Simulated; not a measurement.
**Ba2TaBiO6: scans of the energy surface**

Aim: for Ba2TaBiO6, relax the cell, get the zone-centre phonons and push the atoms along a low mode and relax.

Program: an electronic-structure code. Level of theory: DFT PBE, scalar-relativistic, plane waves, PAW. These are calculated values, not measurements.

## 1. The structure to begin with

The structure is cubic, space group Fm-3m (No. 225). Conventional cell: a = 8.687 Å, b = 8.687 Å, c = 8.687 Å, α = 90.00°, β = 90.00°, γ = 90.00°. Ba (site symmetry -43m) has 12 O at 3.08 Å as nearest neighbours. Ta (site symmetry m-3m) is surrounded by 6 O at 2.00 Å. Around Bi (site symmetry m-3m) lie 6 O at 2.34 Å. O (site symmetry 4mm) is surrounded by 1 Ta at 2.00 Å and 1 Bi at 2.34 Å.

Structure file:

```xyz
10
Lattice="0.0000 4.3435 4.3435 4.3435 0.0000 4.3435 4.3435 4.3435 0.0000" Properties=species:S:1:pos:R:3 pbc="T T T"
Ba    2.1717    2.1717    2.1717
Ba    6.5152    6.5152    6.5152
Ta    4.3435    4.3435    4.3435
Bi    0.0000    0.0000    0.0000
O     6.3482    4.3435    4.3435
O     4.3435    4.3435    6.3482
O     4.3435    6.3482    4.3435
O     2.3387    4.3435    4.3435
O     4.3435    4.3435    2.3387
O     4.3435    2.3387    4.3435
```

The structure comes from the Materials Project (structure only).

## 2. A first look at the start

The input, input.yaml:

```yaml
crystal:
  lattice:
    - [0.0, 4.343478, 4.343478]
    - [4.343478, 0.0, 4.343478]
    - [4.343478, 4.343478, 0.0]
  atoms:
    - { symbol: Ba, position: [0.25, 0.25, 0.25] }
    - { symbol: Ba, position: [0.75, 0.75, 0.75] }
    - { symbol: Ta, position: [0.5, 0.5, 0.5] }
    - { symbol: Bi, position: [0.0, 0.0, 0.0] }
    - { symbol: O, position: [0.269221, 0.730779, 0.730779] }
    - { symbol: O, position: [0.730779, 0.730779, 0.269221] }
    - { symbol: O, position: [0.730779, 0.269221, 0.730779] }
    - { symbol: O, position: [0.730779, 0.269221, 0.269221] }
    - { symbol: O, position: [0.269221, 0.269221, 0.730779] }
    - { symbol: O, position: [0.269221, 0.730779, 0.269221] }
basis:
  ecutwfc: 420
kpoints:
  mp_grid: { grid: [4, 4, 4] }
hamiltonian:
  xc: pbe
scf:
  occupations: { method: gaussian, width: 0.1 }
output:
  forces: true
  stress: true
  eigenvalues: true
```

Command:

```
$ dft run input.yaml --threads 2 --pin off --max-ram 5120MiB --backend cpu --events-out ev --progress --plain --runs-dir out
```

What it wrote, shortened:

```text
[...]
SCF converged after 7 iterations
Free energy (F): -37642.844617 eV
[...]
E sigma→0 (E₀):  -37642.844617 eV
Fermi energy:    11.560725 eV
[...]
--- Forces (eV/Å), atoms counted from 1 ---
  atom   1  Ba     0.00000000     0.00000000     0.00000000
  atom   2  Ba    -0.00000000    -0.00000000     0.00000000
  atom   3  Ta     0.00000000    -0.00000000    -0.00000000
  atom   4  Bi    -0.00000000    -0.00000000     0.00000000
  atom   5  O     -0.06801776    -0.00000000    -0.00000000
  atom   6  O      0.00000000    -0.00000000    -0.06801776
  atom   7  O      0.00000000    -0.06801776    -0.00000000
  atom   8  O      0.06801776     0.00000000     0.00000000
[...]
--- Stress (GPa, compression-positive) ---
       -0.715919      -0.000000      -0.000000
        0.000000      -0.715919       0.000000
        0.000000      -0.000000      -0.715919
  P = ⅓ Tr σ = -0.7159 GPa (-7.159 kbar)
--- Band table (eV; the first three rows and the last of 8) ---
[...]
```

Run time: 3.4 s. Hardware: 2 threads of Arm Neoverse V1, shared host; peak memory 0.51 GiB.

From the probe: pressure -0.7 GPa, largest force 0.07 eV/Å, gap on this mesh 2.67 eV. The gap decides the next run's mesh: 6×6×6 points and a smearing of 0.02 eV.

## 3. Relaxing cell and atoms

input.yaml: that of step 2 with these lines changed.

```diff
@@ -19,3 +19,3 @@
 kpoints:
-  mp_grid: { grid: [4, 4, 4] }
+  mp_grid: { grid: [6, 6, 6] }
 hamiltonian:
@@ -23,3 +23,3 @@
 scf:
-  occupations: { method: gaussian, width: 0.1 }
+  occupations: { method: gaussian, width: 0.02 }
 output:
@@ -28 +28,6 @@
   eigenvalues: true
+relax:
+  adjacent_minimum: "off"
+  f_tol: 0.005
+  max_steps: 80
+  cell: { stress_tol: 0.05 }
```

Command:

```
$ dft run input.yaml --threads 2 --pin off --max-ram 5120MiB --backend cpu --events-out ev --progress --plain --runs-dir out
```

What it wrote:

```text
Warning: RAYON_NUM_THREADS=2 ignored (pool sized by the plan → 2); use --threads N
Engine: dft, aarch64-unknown-linux-gnu
Pseudopotentials: kind: paw
Pseudopotential: Ba, paw, valence charge 10, recommended cutoff 420 eV (normal), Ba.paw
Pseudopotential: Ta, paw, valence charge 13, recommended cutoff 420 eV (normal), Ta.paw
Pseudopotential: Bi, paw, valence charge 15, recommended cutoff 420 eV (normal), Bi.paw
Pseudopotential: O, paw, valence charge 6, recommended cutoff 420 eV (normal), O.paw
Functional definition: PBE
  parameter kappa = 0.804
  parameter beta = 0.06672455060314922
  exchange = pbe_x(kappa = kappa, mu = beta*pi^2/3)
  correlation = pbe_c(beta = beta)
Crystal: 10 atoms, lattice volume = 163.886 Å³
Basis set: ecut = 420 eV, 3143 PW (Γ), exchange–correlation on 90×90×90 points (8 copies of the dense FFT grid, shifted against one another)
Bands: 52, of which v1, the nominal top of the filled ones, is band 42 counted from 1 (41 counted from 0)
Symmetry: 48 space group operations
Space group: Fm-3m (ITA 225), of the structure as read, at distance tolerance 5.5e-5 Å
k-points: 16 of 216
Non-local potential: Ba, projectors of the file, l = 0: 3, l = 1: 2, l = 2: 2, l = 3: 2
Non-local potential: Ta, projectors of the file, l = 0: 3, l = 1: 2, l = 2: 2, l = 3: 1
Non-local potential: Bi, projectors of the file, l = 0: 2, l = 1: 2, l = 2: 2, l = 3: 2
Non-local potential: O, projectors of the file, l = 0: 2, l = 1: 2, l = 2: 1
PAW form: soft (Blöchl's): semilocal exchange-correlation on the pseudo side does not see the compensation charge
PAW one-centre angular grid: Ba, 194 points (default); XC on 64 Gauss nodes
PAW one-centre angular grid: Ta, 590 points (default); XC on 64 Gauss nodes
PAW one-centre angular grid: Bi, 590 points (default); XC on 64 Gauss nodes
PAW one-centre angular grid: O, 110 points (default); XC on 64 Gauss nodes
Initial density: superposition of atomic densities (neutral atoms: chi_scale 0, normalization atom), corrected by the library's trained network
Initial wavefunctions: pseudopotential atomic-orbital guess
Functional: x = pbe(κ = 0.804, μ = 0.2195149727645171), c = pbe(β = 0.06672455060314922)
SCF iter   1: F=—  HF=-37642.843854 eV  |F-HF|=—  |Δ(HF+E_count)|=         —  Δρ=1.75e-3  dr2=5.24e-3  ethr=1.77e-3  ⟨swp⟩=9.4  Hψ=4066  notcnv=0  defer=2
preconditioner: auto → Resta (q_TF=auto, 2.441 Å⁻¹)  ε∞=4.0  [insulator: Δε(μ)=2.696 eV  Ē_g=14.121 eV  σ=0.020 eV  W_gap=1.00  n_scr=50 (ndim 8)  ℏωp=24.6 eV  f_vac=0.004  D(μ)=0.00/eV (n_scr^D=0)  ε∞_Penn≈4.0]
SCF iter   2: F=—  HF=-37642.844953 eV  |F-HF|=—  |Δ(HF+E_count)|=   1.10e-3  Δρ=1.16e-3  dr2=1.46e-3  ethr=6.23e-6  ⟨swp⟩=2.9  Hψ=1766  notcnv=0  defer=46
SCF iter   3: F=—  HF=-37642.844970 eV  |F-HF|=—  |Δ(HF+E_count)|=   1.73e-5  Δρ=5.22e-4  dr2=2.81e-4  ethr=1.74e-6  ⟨swp⟩=2.0  Hψ=1071  notcnv=0  defer=46
SCF iter   4: F=—  HF=-37642.845066 eV  |F-HF|=—  |Δ(HF+E_count)|=   9.58e-5  Δρ=1.45e-4  dr2=2.58e-5  ethr=3.35e-7  ⟨swp⟩=2.0  Hψ=1120  notcnv=0  defer=46
SCF iter   5: F=—  HF=-37642.845173 eV  |F-HF|=—  |Δ(HF+E_count)|=   1.07e-4  Δρ=3.29e-5  dr2=2.27e-6  ethr=3.07e-8  ⟨swp⟩=2.0  Hψ=1420  notcnv=0  defer=46
SCF iter   6: F=-37642.845173 eV  HF=-37642.845173 eV  |F-HF|=4.25e-8  |Δ(HF+E_count)|=   1.90e-7  Δρ=6.26e-6  dr2=4.95e-8  ethr=1.19e-10  ⟨swp⟩=10.9  Hψ=4907  notcnv=0
SCF 1 converged in 6 iterations: F = -37642.845173 eV  dr2 = 4.95e-8
relax step   1: F+E_penalty+E_count = -37642.84517304 eV  Δ(F+E_penalty+E_count) = +0.000e0 eV  max|allowed force component| = 6.791e-2 eV/Å  Δτ_max = 0.0000 Å  P = -0.717 GPa  Ω = 163.886 Å³  (6 SCF iters, dr2 threshold 1.00e-7 eV, accepted)
Crystal: 10 atoms, lattice volume = 162.453 Å³
Initial density: handed on by an earlier stage of this run
Initial wavefunctions: those handed on with the density
iter 1 solved again at ethr=1.07e-6 eV; its pass at ethr=3.10e-3 eV (dr2=8.99e-4 eV) is discarded
SCF iter   1: F=—  HF=-37642.850256 eV  |F-HF|=—  |Δ(HF+E_count)|=         —  Δρ=7.67e-4  dr2=6.21e-4  ethr=1.07e-6  ⟨swp⟩=2.3  Hψ=3773  notcnv=0
preconditioner: auto → Resta (q_TF=auto, 2.444 Å⁻¹)  ε∞=4.1  [insulator: Δε(μ)=2.664 eV  Ē_g=14.152 eV  σ=0.020 eV  W_gap=1.00  n_scr=50 (ndim 8)  ℏωp=24.7 eV  f_vac=0.004  D(μ)=0.00/eV (n_scr^D=0)  ε∞_Penn≈4.1]
SCF iter   2: F=—  HF=-37642.850120 eV  |F-HF|=—  |Δ(HF+E_count)|=   1.36e-4  Δρ=2.90e-4  dr2=9.61e-5  ethr=7.39e-7  ⟨swp⟩=2.0  Hψ=1319  notcnv=0
SCF iter   3: F=—  HF=-37642.850116 eV  |F-HF|=—  |Δ(HF+E_count)|=   3.83e-6  Δρ=1.56e-4  dr2=2.75e-5  ethr=1.14e-7  ⟨swp⟩=2.1  Hψ=1351  notcnv=0
SCF iter   4: F=—  HF=-37642.850121 eV  |F-HF|=—  |Δ(HF+E_count)|=   4.84e-6  Δρ=3.63e-5  dr2=1.76e-6  ethr=3.28e-8  ⟨swp⟩=2.6  Hψ=1384  notcnv=0
SCF iter   5: F=-37642.850122 eV  HF=-37642.850122 eV  |F-HF|=9.31e-8  |Δ(HF+E_count)|=   1.38e-6  Δρ=9.29e-6  dr2=9.15e-8  ethr=1.19e-9  ⟨swp⟩=7.1  Hψ=3773  notcnv=0
SCF 2 converged in 5 iterations: F = -37642.850122 eV  dr2 = 9.15e-8
relax step   2: F+E_penalty+E_count = -37642.85012241 eV  Δ(F+E_penalty+E_count) = -4.949e-3 eV  max|allowed force component| = 2.916e-2 eV/Å  Δτ_max = 0.0008 Å  P = +0.480 GPa  Ω = 162.453 Å³  energy of the carried Pulay correction = +4.081e-3 eV  (5 SCF iters, dr2 threshold 1.00e-6 eV, accepted)
Crystal: 10 atoms, lattice volume = 163.089 Å³
iter 1 solved again at ethr=1.69e-7 eV; its pass at ethr=3.10e-3 eV (dr2=1.42e-4 eV) is discarded
SCF iter   1: F=—  HF=-37642.849428 eV  |F-HF|=—  |Δ(HF+E_count)|=         —  Δρ=3.20e-4  dr2=9.42e-5  ethr=1.69e-7  ⟨swp⟩=3.0  Hψ=3803  notcnv=0
preconditioner: auto → Resta (q_TF=auto, 2.443 Å⁻¹)  ε∞=4.0  [insulator: Δε(μ)=2.672 eV  Ē_g=14.133 eV  σ=0.020 eV  W_gap=1.00  n_scr=50 (ndim 8)  ℏωp=24.7 eV  f_vac=0.004  D(μ)=0.00/eV (n_scr^D=0)  ε∞_Penn≈4.0]
SCF iter   2: F=—  HF=-37642.849400 eV  |F-HF|=—  |Δ(HF+E_count)|=   2.74e-5  Δρ=1.31e-4  dr2=1.76e-5  ethr=1.12e-7  ⟨swp⟩=2.0  Hψ=1323  notcnv=0
SCF iter   3: F=—  HF=-37642.849400 eV  |F-HF|=—  |Δ(HF+E_count)|=   7.51e-7  Δρ=7.11e-5  dr2=5.38e-6  ethr=2.09e-8  ⟨swp⟩=2.2  Hψ=1283  notcnv=0
SCF iter   4: F=-37642.849401 eV  HF=-37642.849401 eV  |F-HF|=1.29e-7  |Δ(HF+E_count)|=   8.01e-7  Δρ=1.22e-5  dr2=1.93e-7  ethr=6.87e-10  ⟨swp⟩=4.7  Hψ=3968  notcnv=0
SCF 3 converged in 4 iterations: F = -37642.849401 eV  dr2 = 1.93e-7
relax step   3: F+E_penalty+E_count = -37642.84940064 eV  Δ(F+E_penalty+E_count) = +7.218e-4 eV  max|allowed force component| = 7.380e-3 eV/Å  Δτ_max = 0.0015 Å  P = -0.008 GPa  Ω = 163.089 Å³  energy of the carried Pulay correction = +2.266e-3 eV  (4 SCF iters, dr2 threshold 5.77e-7 eV, accepted)
Crystal: 10 atoms, lattice volume = 163.092 Å³
iter 1 solved again at ethr=5.44e-10 eV; its pass at ethr=3.10e-3 eV (dr2=4.57e-7 eV) is discarded
SCF iter   1: F=—  HF=-37642.849408 eV  |F-HF|=—  |Δ(HF+E_count)|=         —  Δρ=1.77e-5  dr2=4.79e-7  ethr=5.44e-10  ⟨swp⟩=2.8  Hψ=3067  notcnv=0
preconditioner: auto → Resta (q_TF=auto, 2.443 Å⁻¹)  ε∞=4.0  [insulator: Δε(μ)=2.675 eV  Ē_g=14.134 eV  σ=0.020 eV  W_gap=1.00  n_scr=50 (ndim 8)  ℏωp=24.7 eV  f_vac=0.004  D(μ)=0.00/eV (n_scr^D=0)  ε∞_Penn≈4.0]
SCF iter   2: F=—  HF=-37642.849398 eV  |F-HF|=—  |Δ(HF+E_count)|=   1.00e-5  Δρ=9.77e-6  dr2=1.14e-7  ethr=5.44e-10  ⟨swp⟩=2.0  Hψ=1065  notcnv=0
SCF iter   3: F=—  HF=-37642.849398 eV  |F-HF|=—  |Δ(HF+E_count)|=   7.49e-8  Δρ=4.22e-6  dr2=2.26e-8  ethr=1.35e-10  ⟨swp⟩=2.4  Hψ=1324  notcnv=0
SCF iter   4: F=—  HF=-37642.849398 eV  |F-HF|=—  |Δ(HF+E_count)|=   1.16e-8  Δρ=2.22e-6  dr2=7.54e-9  ethr=2.69e-11  ⟨swp⟩=2.2  Hψ=1300  notcnv=0
SCF iter   5: F=-37642.849398 eV  HF=-37642.849398 eV  |F-HF|=1.24e-10  |Δ(HF+E_count)|=  5.60e-10  Δρ=4.40e-7  dr2=1.06e-10  ethr=4.05e-12  ⟨swp⟩=4.9  Hψ=3067  notcnv=0
SCF 4 converged in 5 iterations: F = -37642.849398 eV  dr2 = 1.06e-10
relax step   4: F+E_penalty+E_count = -37642.84939760 eV  Δ(F+E_penalty+E_count) = +3.042e-6 eV  max|allowed force component| = 1.086e-3 eV/Å  Δτ_max = 0.0002 Å  P = -0.002 GPa  Ω = 163.092 Å³  energy of the carried Pulay correction = +2.258e-3 eV  (5 SCF iters, dr2 threshold 3.40e-9 eV, accepted)
Initial wavefunctions: pseudopotential atomic-orbital guess (no wavefunctions were taken with the density)
iter 1 solved again at ethr=4.68e-7 eV; its pass at ethr=3.10e-3 eV (dr2=3.93e-4 eV) is discarded
SCF iter   1: F=—  HF=-37642.847563 eV  |F-HF|=—  |Δ(HF+E_count)|=         —  Δρ=2.71e-5  dr2=1.88e-7  ethr=4.68e-7  ⟨swp⟩=3.4  Hψ=6527  notcnv=0
eigensolver tolerance schedule: the retry pair's looser diagonalisation over-reported the residual by 2093.62 of it (diagonalisation noise at 0.46 of the residual, at the tolerance the schedule requests for it); recorded, not acted on — ethr = c·dr2/N_el stays at c = 1.0e-1
SCF iter   2: F=—  HF=-37642.847672 eV  |F-HF|=—  |Δ(HF+E_count)|=   1.08e-4  Δρ=1.32e-5  dr2=7.40e-8  ethr=2.23e-10  ⟨swp⟩=2.9  Hψ=1711  notcnv=0
SCF iter   3: F=—  HF=-37642.847672 eV  |F-HF|=—  |Δ(HF+E_count)|=   6.61e-8  Δρ=6.40e-6  dr2=8.55e-9  ethr=8.81e-11  ⟨swp⟩=2.0  Hψ=1107  notcnv=0
SCF iter   4: F=-37642.847672 eV  HF=-37642.847672 eV  |F-HF|=4.37e-11  |Δ(HF+E_count)|=   2.25e-8  Δρ=3.03e-7  dr2=6.59e-11  ethr=1.00e-12  ⟨swp⟩=6.8  Hψ=4505  notcnv=0
SCF 5 converged in 4 iterations: F = -37642.847672 eV  dr2 = 6.59e-11
relax step   5: F+E_penalty+E_count = -37642.84767168 eV  Δ(F+E_penalty+E_count) = +1.726e-3 eV  max|allowed force component| = 1.144e-3 eV/Å  Δτ_max = 0.0000 Å  P = -0.025 GPa  Ω = 163.092 Å³  stress off target by 2.47e-2 GPa  SCF on the basis re-selected at this cell (its energy is not comparable with the rows above)  (4 SCF iters)
basis re-selected at this cell: Δ(F+E_penalty+E_count) = +1.726e-3 eV, ΔP = -0.023 GPa vs the last step (what re-selecting the basis moved, of the pressure what is left beyond the Pulay correction that the steps carried, after the strain that the cell walked since its last selection, with what the two solves' SCF thresholds leave and, on support functions, any second-order correction that the steps lacked; it is no measure of the basis error at this ecutwfc). This SCF's stress stands 2.47e-2 GPa from its target on what of the cell is left free (relax.cell.stress_tol is 5.00e-2 GPa) and its largest allowed force component is 1.14e-3 eV/Å (relax.f_tol is 5.00e-3 eV/Å): within both
SCF converged after 4 iterations
Free energy (F): -37642.847672 eV
Harris-Foulkes:  -37642.847672 eV  (|F-HF|=4.37e-11)
Internal energy: -37642.847672 eV  (E = F + TS)
E sigma→0 (E₀):  -37642.847672 eV
Fermi energy:    11.650236 eV
--- Per-component energies (eV) ---
  E_band       = -290.020465
  E_kinetic    = 2051.082416
  E_local      = -5086.882578  (includes V_loc(G=0)·N_el)
  E_nonlocal   = 979.806096
  E_hartree    = 1819.324596
  E_xc         = -1153.672298
  E_vxc        = -1190.475890  (∫ρ·V_xc dr)
  E_paw        = -30457.328343  (= ΣΔE_a)
  E_vpaw       = -682.213673  (= ΣTr[D̂ρ^β])
  E_aug_tail   = 0.014071  (compensation charges beyond the density's cutoff)
  E_ewald      = -5795.191631
  E_smearing   = -0.000000  (= −TS)
  E_closure    = -0.000000  (closes the sum)
  Σ components = -37642.847672   (vs F -37642.847672, Δ=0.00e0)
--- Forces (eV/Å), atoms counted from 1 ---
  atom   1  Ba     0.00000000     0.00000000     0.00000000
  atom   2  Ba    -0.00000000     0.00000000    -0.00000000
  atom   3  Ta     0.00000000    -0.00000000     0.00000000
  atom   4  Bi     0.00000000    -0.00000000    -0.00000000
  atom   5  O     -0.00114447    -0.00000000     0.00000000
  atom   6  O     -0.00000000     0.00000000    -0.00114447
  atom   7  O     -0.00000000    -0.00114447    -0.00000000
  atom   8  O      0.00114447     0.00000000     0.00000000
  atom   9  O      0.00000000     0.00000000     0.00114447
  atom  10  O     -0.00000000     0.00114447     0.00000000
  max |Σ_I F_I| component: 1.89e-17 eV/Å
--- Stress (GPa, compression-positive) ---
       -0.024740      -0.000000      -0.000000
       -0.000000      -0.024740      -0.000000
       -0.000000      -0.000000      -0.024740
  P = ⅓ Tr σ = -0.0247 GPa (-0.247 kbar)
--- Band table (eV; the first three rows and the last of 16) ---
  k-point 0: bands = ["-57.9016", "-24.4776", "-24.4776", "-24.4776", "-16.6090", "-16.5289", "-12.1544", "-12.1544", "-12.0590", "-12.0590", "-12.0590", "-7.8245", "-6.7731", "-6.7731", "-6.6063", "-6.6063", "-6.6063", "-2.0273", "-2.0273", "-2.0273", "-1.7335", "-1.7335", "-1.7335", "-0.0343", "6.0131", "6.0131", "6.0448", "6.0448", "6.0448", "6.3882", "6.3882", "6.3882", "8.1679", "8.1679", "8.1679", "8.4644", "8.5100", "8.5100", "8.5100", "9.0825", "9.0825", "9.0825", "13.4690", "13.4690", "13.4690", "13.5856", "13.5856", "13.6290", "13.6290", "13.6290", "14.8732", "16.4913"]
  k-point 1: bands = ["-57.9016", "-24.4777", "-24.4776", "-24.4776", "-16.6024", "-16.5335", "-12.1536", "-12.1536", "-12.0589", "-12.0589", "-12.0584", "-7.7859", "-6.8958", "-6.8958", "-6.7255", "-6.4843", "-6.4843", "-1.9896", "-1.9896", "-1.9361", "-1.7341", "-1.7341", "-1.6880", "0.1107", "5.4070", "5.4070", "5.6264", "6.2843", "6.3617", "6.3617", "6.7219", "6.7219", "7.8900", "8.0383", "8.0383", "8.2153", "8.5077", "8.5077", "8.9582", "8.9582", "9.0241", "9.2345", "13.2846", "13.4117", "13.4117", "13.8721", "13.8721", "13.9119", "13.9119", "13.9956", "15.2794", "16.4241"]
  k-point 2: bands = ["-57.9016", "-24.4779", "-24.4776", "-24.4776", "-16.5855", "-16.5463", "-12.1519", "-12.1519", "-12.0587", "-12.0587", "-12.0574", "-7.6695", "-7.0266", "-7.0266", "-6.9955", "-6.3548", "-6.3548", "-1.9006", "-1.9006", "-1.7476", "-1.7476", "-1.7403", "-1.6042", "0.4174", "4.9333", "4.9760", "4.9760", "6.1049", "6.3078", "6.3078", "7.3095", "7.3095", "7.3175", "7.8151", "7.8151", "8.3389", "8.5144", "8.5144", "8.7083", "8.7083", "8.8787", "9.9829", "13.0940", "13.3041", "13.3041", "14.3295", "14.3295", "14.6575", "14.6990", "14.6990", "15.7505", "16.1450"]
  k-point 15: bands = ["-57.9016", "-24.4779", "-24.4778", "-24.4777", "-16.5693", "-16.5575", "-12.1579", "-12.1525", "-12.0583", "-12.0579", "-12.0570", "-7.5946", "-7.3276", "-6.9007", "-6.6677", "-6.6218", "-6.4738", "-1.7565", "-1.7481", "-1.6934", "-1.6735", "-1.6443", "-1.6073", "0.2412", "4.9544", "5.6235", "5.8681", "6.0553", "6.2265", "6.3183", "6.5783", "6.7889", "7.3549", "7.7168", "7.7520", "7.7570", "7.9898", "8.0531", "8.2766", "8.5478", "8.8946", "9.2012", "13.4150", "13.8379", "14.3671", "14.4472", "15.1337", "15.2221", "15.3941", "15.7789", "15.8877", "16.1202"]
--- Relaxed structure (4 steps of the walk, 4 accepted, 1 SCFs on fresh bases) ---
  F+E_penalty+E_count = -37642.84767168 eV   max|allowed force component| = 1.144e-3 eV/Å   (the final SCF, on the basis selected at the relaxed cell)
  cell:  # Å, volume = 163.0918 Å³
    - [-5.5412170857739545e-34, 4.3364469973047335, 4.3364469973047335]
    - [4.3364469973047335, -7.006136545231444e-35, 4.3364469973047335]
    - [4.3364469973047335, 4.3364469973047335, -1.2738430082238975e-34]
  atoms:
    - { symbol: Ba, position: [0.25, 0.25, 0.25] }
    - { symbol: Ba, position: [0.75, 0.75, 0.75] }
    - { symbol: Ta, position: [0.5, 0.5, 0.5] }
    - { symbol: Bi, position: [7.488483923382146e-21, 8.736564577279769e-21, -6.864443596433651e-21] }
    - { symbol: O, position: [0.2693195788984911, 0.7306804211015088, 0.7306804211015088] }
    - { symbol: O, position: [0.7306804211015088, 0.7306804211015088, 0.2693195788984911] }
    - { symbol: O, position: [0.7306804211015088, 0.2693195788984911, 0.7306804211015088] }
    - { symbol: O, position: [0.7306804211015085, 0.26931957889849134, 0.2693195788984913] }
    - { symbol: O, position: [0.26931957889849134, 0.26931957889849134, 0.7306804211015085] }
    - { symbol: O, position: [0.26931957889849134, 0.7306804211015085, 0.2693195788984913] }
```

It took 26 s on 2 threads of Arm Neoverse V1, shared host; peak memory 0.56 GiB.

The steps of the relaxation:

```
step  energy from step 1 (eV/cell)  largest force component (eV/Å)  pressure (GPa)  volume (Å³)
   1                        0.0000                          0.0679           -0.72       163.89
   2                       -0.0049                          0.0292            0.48       162.45
   3                       -0.0042                          0.0074           -0.01       163.09
   4                       -0.0042                          0.0011            0.00       163.09
   5                       -0.0025                          0.0011           -0.02       163.09
```

Step 1 is the start. Step 5 repeats the geometry before it on a plane-wave basis chosen anew for that cell, so its energy need not be comparable with the rows above.

Lengths and angles in the start's conventional setting:

|  | before | after | change |
| --- | --- | --- | --- |
| a (Å) | 8.687 | 8.673 | -0.2 % |
| b (Å) | 8.687 | 8.673 | -0.2 % |
| c (Å) | 8.687 | 8.673 | -0.2 % |
| volume (Å³/atom) | 16.39 | 16.31 | -0.5 % |
| shortest distance (Å) | 2.005 | 2.001 | -0.2 % |
| space group (0.01 Å) | Fm-3m | Fm-3m | same |

The run keeps the 48 symmetry operations of the start, so it could not have lowered the symmetry.

(Part 1 of 4 ends here.)
